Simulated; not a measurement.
# C₂H₇NSi: a spread of methods and bases, part 2 of 2

Gaussian basis; the settings change from run to run. Earlier steps stand in the parts before.

### 6 MP2/x2c-TZVPPall

Set apart from the defaults: atoms shaken by 0.03 Å.

Contents of in.yaml:

```yaml
crystal:
  periodic: [false, false, false]
  atoms:
    - {symbol: C, position_ang: [-0.738520, 1.406313, -0.142415]}
    - {symbol: N, position_ang: [-1.412523, 0.177598, -0.207172]}
    - {symbol: C, position_ang: [-0.673852, -0.911252, -0.077861]}
    - {symbol: Si, position_ang: [1.154087, -1.064352, 0.187627]}
    - {symbol: H, position_ang: [-0.991601, 1.992786, -1.125876]}
    - {symbol: H, position_ang: [-1.229458, 2.004081, 0.607676]}
    - {symbol: H, position_ang: [0.257622, 1.378287, 0.044102]}
    - {symbol: H, position_ang: [-1.296393, -1.847585, -0.117495]}
    - {symbol: H, position_ang: [1.592407, -0.346112, 1.496878]}
    - {symbol: H, position_ang: [1.970916, -0.460589, -0.919091]}
    - {symbol: H, position_ang: [1.406041, -2.479995, 0.330412]}
basis:
  gaussian: {orbitals: x2c-TZVPPall}
hamiltonian: {xc: {name: HF}}
correlation: {method: mp2}
output: {forces: true}
```

Started as:

```sh
$ dft run in.yaml --threads 2 --pin off --events-out ev --progress --plain --max-ram 4352MiB
```

The program printed, cut to the lines that bear on the results:

```text
Functional definition: HF
  name "HF"
  cite "Fock, Z. Phys. 61, 126 (1930) doi:10.1007/BF01340294"
  parent pbe
[...]
1350 factors; integrals over basis functions are off by at most 1.6e-3 eV
[...]
mean field -11533.64755072 eV, -423.8537297018 hartree, gradient 2.2e-6 eV, S^2 0.000000; 0 other end points of the search recorded, 0 dependent functions left out; unrestricted orbitals would lower it
8 core orbitals not correlated: weight in the atoms' cores, before any rotation towards them, 1.000 or more for the frozen orbitals, at most 0.000 for the correlated occupied ones
reference -11533.64755072 eV, -423.8537297018 hartree; 12, 12 occupied and 213, 213 virtual orbitals, 1350 factors
second order -18.28168814 eV of doubles, -0.00000000 eV of singles
[...]
Total energy: -11551.92923886 eV, -424.5255693492 hartree
Relativity: scalar
[...]
Atom 1 at    -1.412523     0.177598    -0.207172 Å, force     0.649966    -2.951125     0.140380 eV/Å
Atom 2 at    -0.673852    -0.911252    -0.077861 Å, force    -2.683484     0.723891    -0.364962 eV/Å
Atom 3 at     1.154087    -1.064352     0.187627 Å, force     1.201065     1.196881     0.924053 eV/Å
Atom 4 at    -0.991601     1.992786    -1.125876 Å, force     0.795194    -1.071934     1.679164 eV/Å
Atom 5 at    -1.229458     2.004081     0.607676 Å, force    -0.095216     0.294480     0.448866 eV/Å
Atom 6 at     0.257622     1.378287     0.044102 Å, force     3.252253    -0.055126     0.374827 eV/Å
Atom 7 at    -1.296393    -1.847585    -0.117495 Å, force     0.744309     0.799452     0.016378 eV/Å
Atom 8 at     1.592407    -0.346112     1.496878 Å, force    -0.387263    -0.572647    -1.021925 eV/Å
Atom 9 at     1.970916    -0.460589    -0.919091 Å, force    -0.318885    -0.262569     0.275843 eV/Å
Atom 10 at     1.406041    -2.479995     0.330412 Å, force     0.233189    -0.542528    -0.018209 eV/Å
Dipole moment:     0.234492     0.025128     0.010446 e Å
```

Wall time 12 s (2 threads of Arm Neoverse V1, shared host); peak memory 0.64 GiB.

Largest force 4.846 eV/Å, dipole 1.13 D.

### 7 RPBE/def2-SVP

Options: the search for lower states set to light.

Contents of in.yaml:

```yaml
crystal:
  periodic: [false, false, false]
  atoms:
    - {symbol: C, position_ang: [-0.772310, 1.442042, -0.178194]}
    - {symbol: N, position_ang: [-1.410744, 0.156778, -0.230512]}
    - {symbol: C, position_ang: [-0.717444, -0.891321, -0.079531]}
    - {symbol: Si, position_ang: [1.157153, -1.039191, 0.225489]}
    - {symbol: H, position_ang: [-0.959412, 1.967662, -1.118716]}
    - {symbol: H, position_ang: [-1.239200, 2.036351, 0.612136]}
    - {symbol: H, position_ang: [0.313395, 1.412921, -0.001581]}
    - {symbol: H, position_ang: [-1.274600, -1.833606, -0.131203]}
    - {symbol: H, position_ang: [1.559518, -0.369283, 1.490951]}
    - {symbol: H, position_ang: [1.941096, -0.451462, -0.893419]}
    - {symbol: H, position_ang: [1.467746, -2.487990, 0.325179]}
basis:
  gaussian: {orbitals: def2-SVP}
hamiltonian: {xc: {name: RPBE}}
scf: {lower_state_search: light}
output: {forces: true}
```

Launched as before.

The program printed, cut to the lines that bear on the results:

```text
Functional definition: RPBE
  name "RPBE"
  cite "Hammer, Hansen & Nørskov, Phys. Rev. B 59, 7413 (1999) doi:10.1103/PhysRevB.59.7413"
  cite "Perdew, Burke & Ernzerhof, Phys. Rev. Lett. 77, 3865 (1996) doi:10.1103/PhysRevLett.77.3865"
[...]
1090 factors; their error is unknown
[...]
mean field -11548.87343305 eV, -424.4132705569 hartree, gradient 6.7e-5 eV, S^2 0.000000; 0 other end points of the search recorded, 0 dependent functions left out
[...]
reference -11548.87346770 eV, -424.4132718303 hartree; 20, 20 occupied and 75, 75 virtual orbitals, 1090 factors
Total energy: -11548.87346770 eV, -424.4132718303 hartree
Atom 0 at    -0.772310     1.442042    -0.178194 Å, force    -0.085212    -0.137840    -0.009231 eV/Å
Atom 1 at    -1.410744     0.156778    -0.230512 Å, force    -1.024096     0.814770    -0.194915 eV/Å
Atom 2 at    -0.717444    -0.891321    -0.079531 Å, force     0.522753    -0.705564     0.114708 eV/Å
Atom 3 at     1.157153    -1.039191     0.225489 Å, force     0.170133    -0.129016     0.030772 eV/Å
Atom 4 at    -0.959412     1.967662    -1.118716 Å, force    -0.100688     0.349169    -0.497044 eV/Å
Atom 5 at    -1.239200     2.036351     0.612136 Å, force    -0.247669     0.384554     0.412171 eV/Å
Atom 6 at     0.313395     1.412921    -0.001581 Å, force     0.579100     0.095702     0.089917 eV/Å
Atom 7 at    -1.274600    -1.833606    -0.131203 Å, force    -0.287405    -0.607896    -0.024420 eV/Å
Atom 8 at     1.559518    -0.369283     1.490951 Å, force     0.134862     0.150669     0.310922 eV/Å
Atom 9 at     1.941096    -0.451462    -0.893419 Å, force     0.227638     0.130097    -0.262771 eV/Å
Atom 10 at     1.467746    -2.487990     0.325179 Å, force     0.110584    -0.344645     0.029890 eV/Å
Dipole moment:     0.159775     0.105636     0.021466 e Å
```

Run time: 1.6 s. Hardware: 2 threads of Arm Neoverse V1, shared host.

Largest force 1.323 eV/Å, dipole 0.93 D.

### 8 wB97X-V/6-31G*

Changes to in.yaml since step 7:

```diff
@@ -15,5 +15,4 @@
 basis:
-  gaussian: {orbitals: def2-SVP}
-hamiltonian: {xc: {name: RPBE}}
-scf: {lower_state_search: light}
+  gaussian: {orbitals: "6-31G*"}
+hamiltonian: {xc: {name: wB97X-V}}
 output: {forces: true}
```

Same command.

The program printed, cut to the lines that bear on the results:

```text
Functional definition: wB97X-V
  name "wB97X-V"
  cite "Mardirossian & Head-Gordon, Phys. Chem. Chem. Phys. 16, 9904 (2014) doi:10.1039/C3CP54374A"
  cite "Becke, J. Chem. Phys. 107, 8554 (1997) doi:10.1063/1.475007"
  cite "Vydrov & Van Voorhis, J. Chem. Phys. 133, 244103 (2010) doi:10.1063/1.3521275"
[...]
      + integral(e_c_pw_opposite_spin*poly(b97_u_opposite, cos0, cos1)) + vv10(b, c)
815 factors; integrals over basis functions are off by at most 1.0e-3 eV
236 factors; integrals over basis functions are off by at most 4.3e-6 eV
[...]
mean field -11551.71341376 eV, -424.5176379230 hartree, gradient 3.4e-5 eV, S^2 0.000000; 0 other end points of the search recorded, 0 dependent functions left out
[...]
reference -11551.71341219 eV, -424.5176378654 hartree; 20, 20 occupied and 58, 58 virtual orbitals, 815 factors
Total energy: -11551.71341219 eV, -424.5176378654 hartree
[...]
Atom 1 at    -1.410744     0.156778    -0.230512 Å, force    -0.633767     0.081692    -0.104001 eV/Å
Atom 2 at    -0.717444    -0.891321    -0.079531 Å, force     0.278493    -0.384717     0.064263 eV/Å
Atom 3 at     1.157153    -1.039191     0.225489 Å, force     0.138471    -0.040226     0.022462 eV/Å
Atom 4 at    -0.959412     1.967662    -1.118716 Å, force    -0.002985     0.044137    -0.118889 eV/Å
Atom 5 at    -1.239200     2.036351     0.612136 Å, force    -0.039807     0.052251     0.108694 eV/Å
Atom 6 at     0.313395     1.412921    -0.001581 Å, force     0.125036     0.032292     0.019178 eV/Å
Atom 7 at    -1.274600    -1.833606    -0.131203 Å, force    -0.056328    -0.079266    -0.008668 eV/Å
Atom 8 at     1.559518    -0.369283     1.490951 Å, force     0.012414     0.005900     0.017180 eV/Å
Atom 9 at     1.941096    -0.451462    -0.893419 Å, force     0.018184     0.004186    -0.012988 eV/Å
Atom 10 at     1.467746    -2.487990     0.325179 Å, force     0.017308    -0.028835     0.004013 eV/Å
Dipole moment:     0.208856     0.065430     0.030851 e Å
```

Wall time 7 s (2 threads of Arm Neoverse V1, shared host).

Largest force 0.647 eV/Å, dipole 1.06 D.

### 9 PBE/def2-mTZVP

Set apart from the defaults: multiplicity 3, restricted open-shell orbitals, a grid of angular degree 23, finite nuclei, D3(BJ) dispersion.

Changes to in.yaml since step 8:

```diff
@@ -15,4 +15,5 @@
 basis:
-  gaussian: {orbitals: "6-31G*"}
-hamiltonian: {xc: {name: wB97X-V}}
+  gaussian: {orbitals: def2-mTZVP, final_grid: {core_spheres: 8, valence_spheres: 7, degree: 23}, nuclear_model: gaussian}
+magnetization: {spin_polarized: false, initial_magnetization: 2}
+hamiltonian: {xc: {name: PBE}, dispersion: d3bj}
 output: {forces: true}
```

Same command.

The program printed, cut to the lines that bear on the results:

```text
Functional definition: PBE
  name "PBE"
  cite "Perdew, Burke & Ernzerhof, Phys. Rev. Lett. 77, 3865 (1996) doi:10.1103/PhysRevLett.77.3865"
  parent pbe
[...]
1028 factors; their error is unknown
[...]
mean field -11543.28725672 eV, -424.2079823633 hartree, gradient 1.7e-5 eV, S^2 2.000000; 4 other end points of the search recorded, 0 dependent functions left out
[...]
reference -11543.28729730 eV, -424.2079838546 hartree; 21, 19 occupied and 79, 81 virtual orbitals, 1028 factors
Total energy: -11543.50775939 eV, -424.2160856868 hartree
Atom 0 at    -0.772310     1.442042    -0.178194 Å, force    -1.937015     1.133168    -0.356352 eV/Å
Atom 1 at    -1.410744     0.156778    -0.230512 Å, force     1.128733     3.125080     0.063384 eV/Å
Atom 2 at    -0.717444    -0.891321    -0.079531 Å, force     0.901838    -4.209756     0.301671 eV/Å
Atom 3 at     1.157153    -1.039191     0.225489 Å, force    -1.095297    -0.404905    -0.160730 eV/Å
Atom 4 at    -0.959412     1.967662    -1.118716 Å, force     0.208389     0.367938    -0.264094 eV/Å
Atom 5 at    -1.239200     2.036351     0.612136 Å, force     0.118209     0.389794     0.287155 eV/Å
Atom 6 at     0.313395     1.412921    -0.001581 Å, force    -0.042909    -0.339477     0.008293 eV/Å
Atom 7 at    -1.274600    -1.833606    -0.131203 Å, force     0.327693    -0.463798     0.070577 eV/Å
Atom 8 at     1.559518    -0.369283     1.490951 Å, force     0.193779     0.290815     0.225673 eV/Å
Atom 9 at     1.941096    -0.451462    -0.893419 Å, force     0.254238     0.277176    -0.173607 eV/Å
Atom 10 at     1.467746    -2.487990     0.325179 Å, force    -0.057656    -0.166035    -0.001970 eV/Å
Dipole moment:     0.019588     0.243410    -0.005910 e Å
```

It took 3.7 s on 2 threads of Arm Neoverse V1, shared host.

Largest force 4.316 eV/Å, dipole 1.17 D.

### 10 All runs side by side

```
              level  charge  multiplicity  geometry  functions  energy (eV)   time
   CCSD(T)/def2-SVP       0             1    shaken         95   -11521.655    5 s
     MP2/cc-pVTZ-DK       0             1    shaken        222   -11551.904  4.3 s
 B2GP-PLYP/def2-SVP       0             1   relaxed         95   -11539.566  5.5 s
CAM-B3LYP/def2-SVPD       1             2   relaxed        140   -11538.726  3.3 s
   MP2/x2c-TZVPPall       0             1    shaken        233   -11551.929   12 s
      RPBE/def2-SVP       0             1   relaxed         95   -11548.873  1.6 s
     wB97X-V/6-31G*       0             1   relaxed         78   -11551.713    7 s
     PBE/def2-mTZVP       0             3   relaxed        100   -11543.508  3.7 s
```

### 11 Results

This closing draws on all 2 parts.

| quantity | value |
| --- | --- |
| runs | 8 |
| quickest | RPBE/def2-SVP, 1.6 s |
| slowest | MP2/x2c-TZVPPall, 12 s |
| spread of total energies, same state and geometry | 12.1 eV |
| dipole, same state and geometry | 0.93 to 1.07 D |

**Reading.** Run time spans a factor of 7, from RPBE/def2-SVP to MP2/x2c-TZVPPall. The jobs differ in tasks and options as well as level. At the PBE0-D4/def2-TZVP geometry and in the same state, runs without warnings or point charges leave forces up to 1.32 eV/Å (RPBE/def2-SVP), against 4.8 eV/Å where the atoms were moved. At that geometry and state the dipole changes by 16 % between the lowest and highest value.
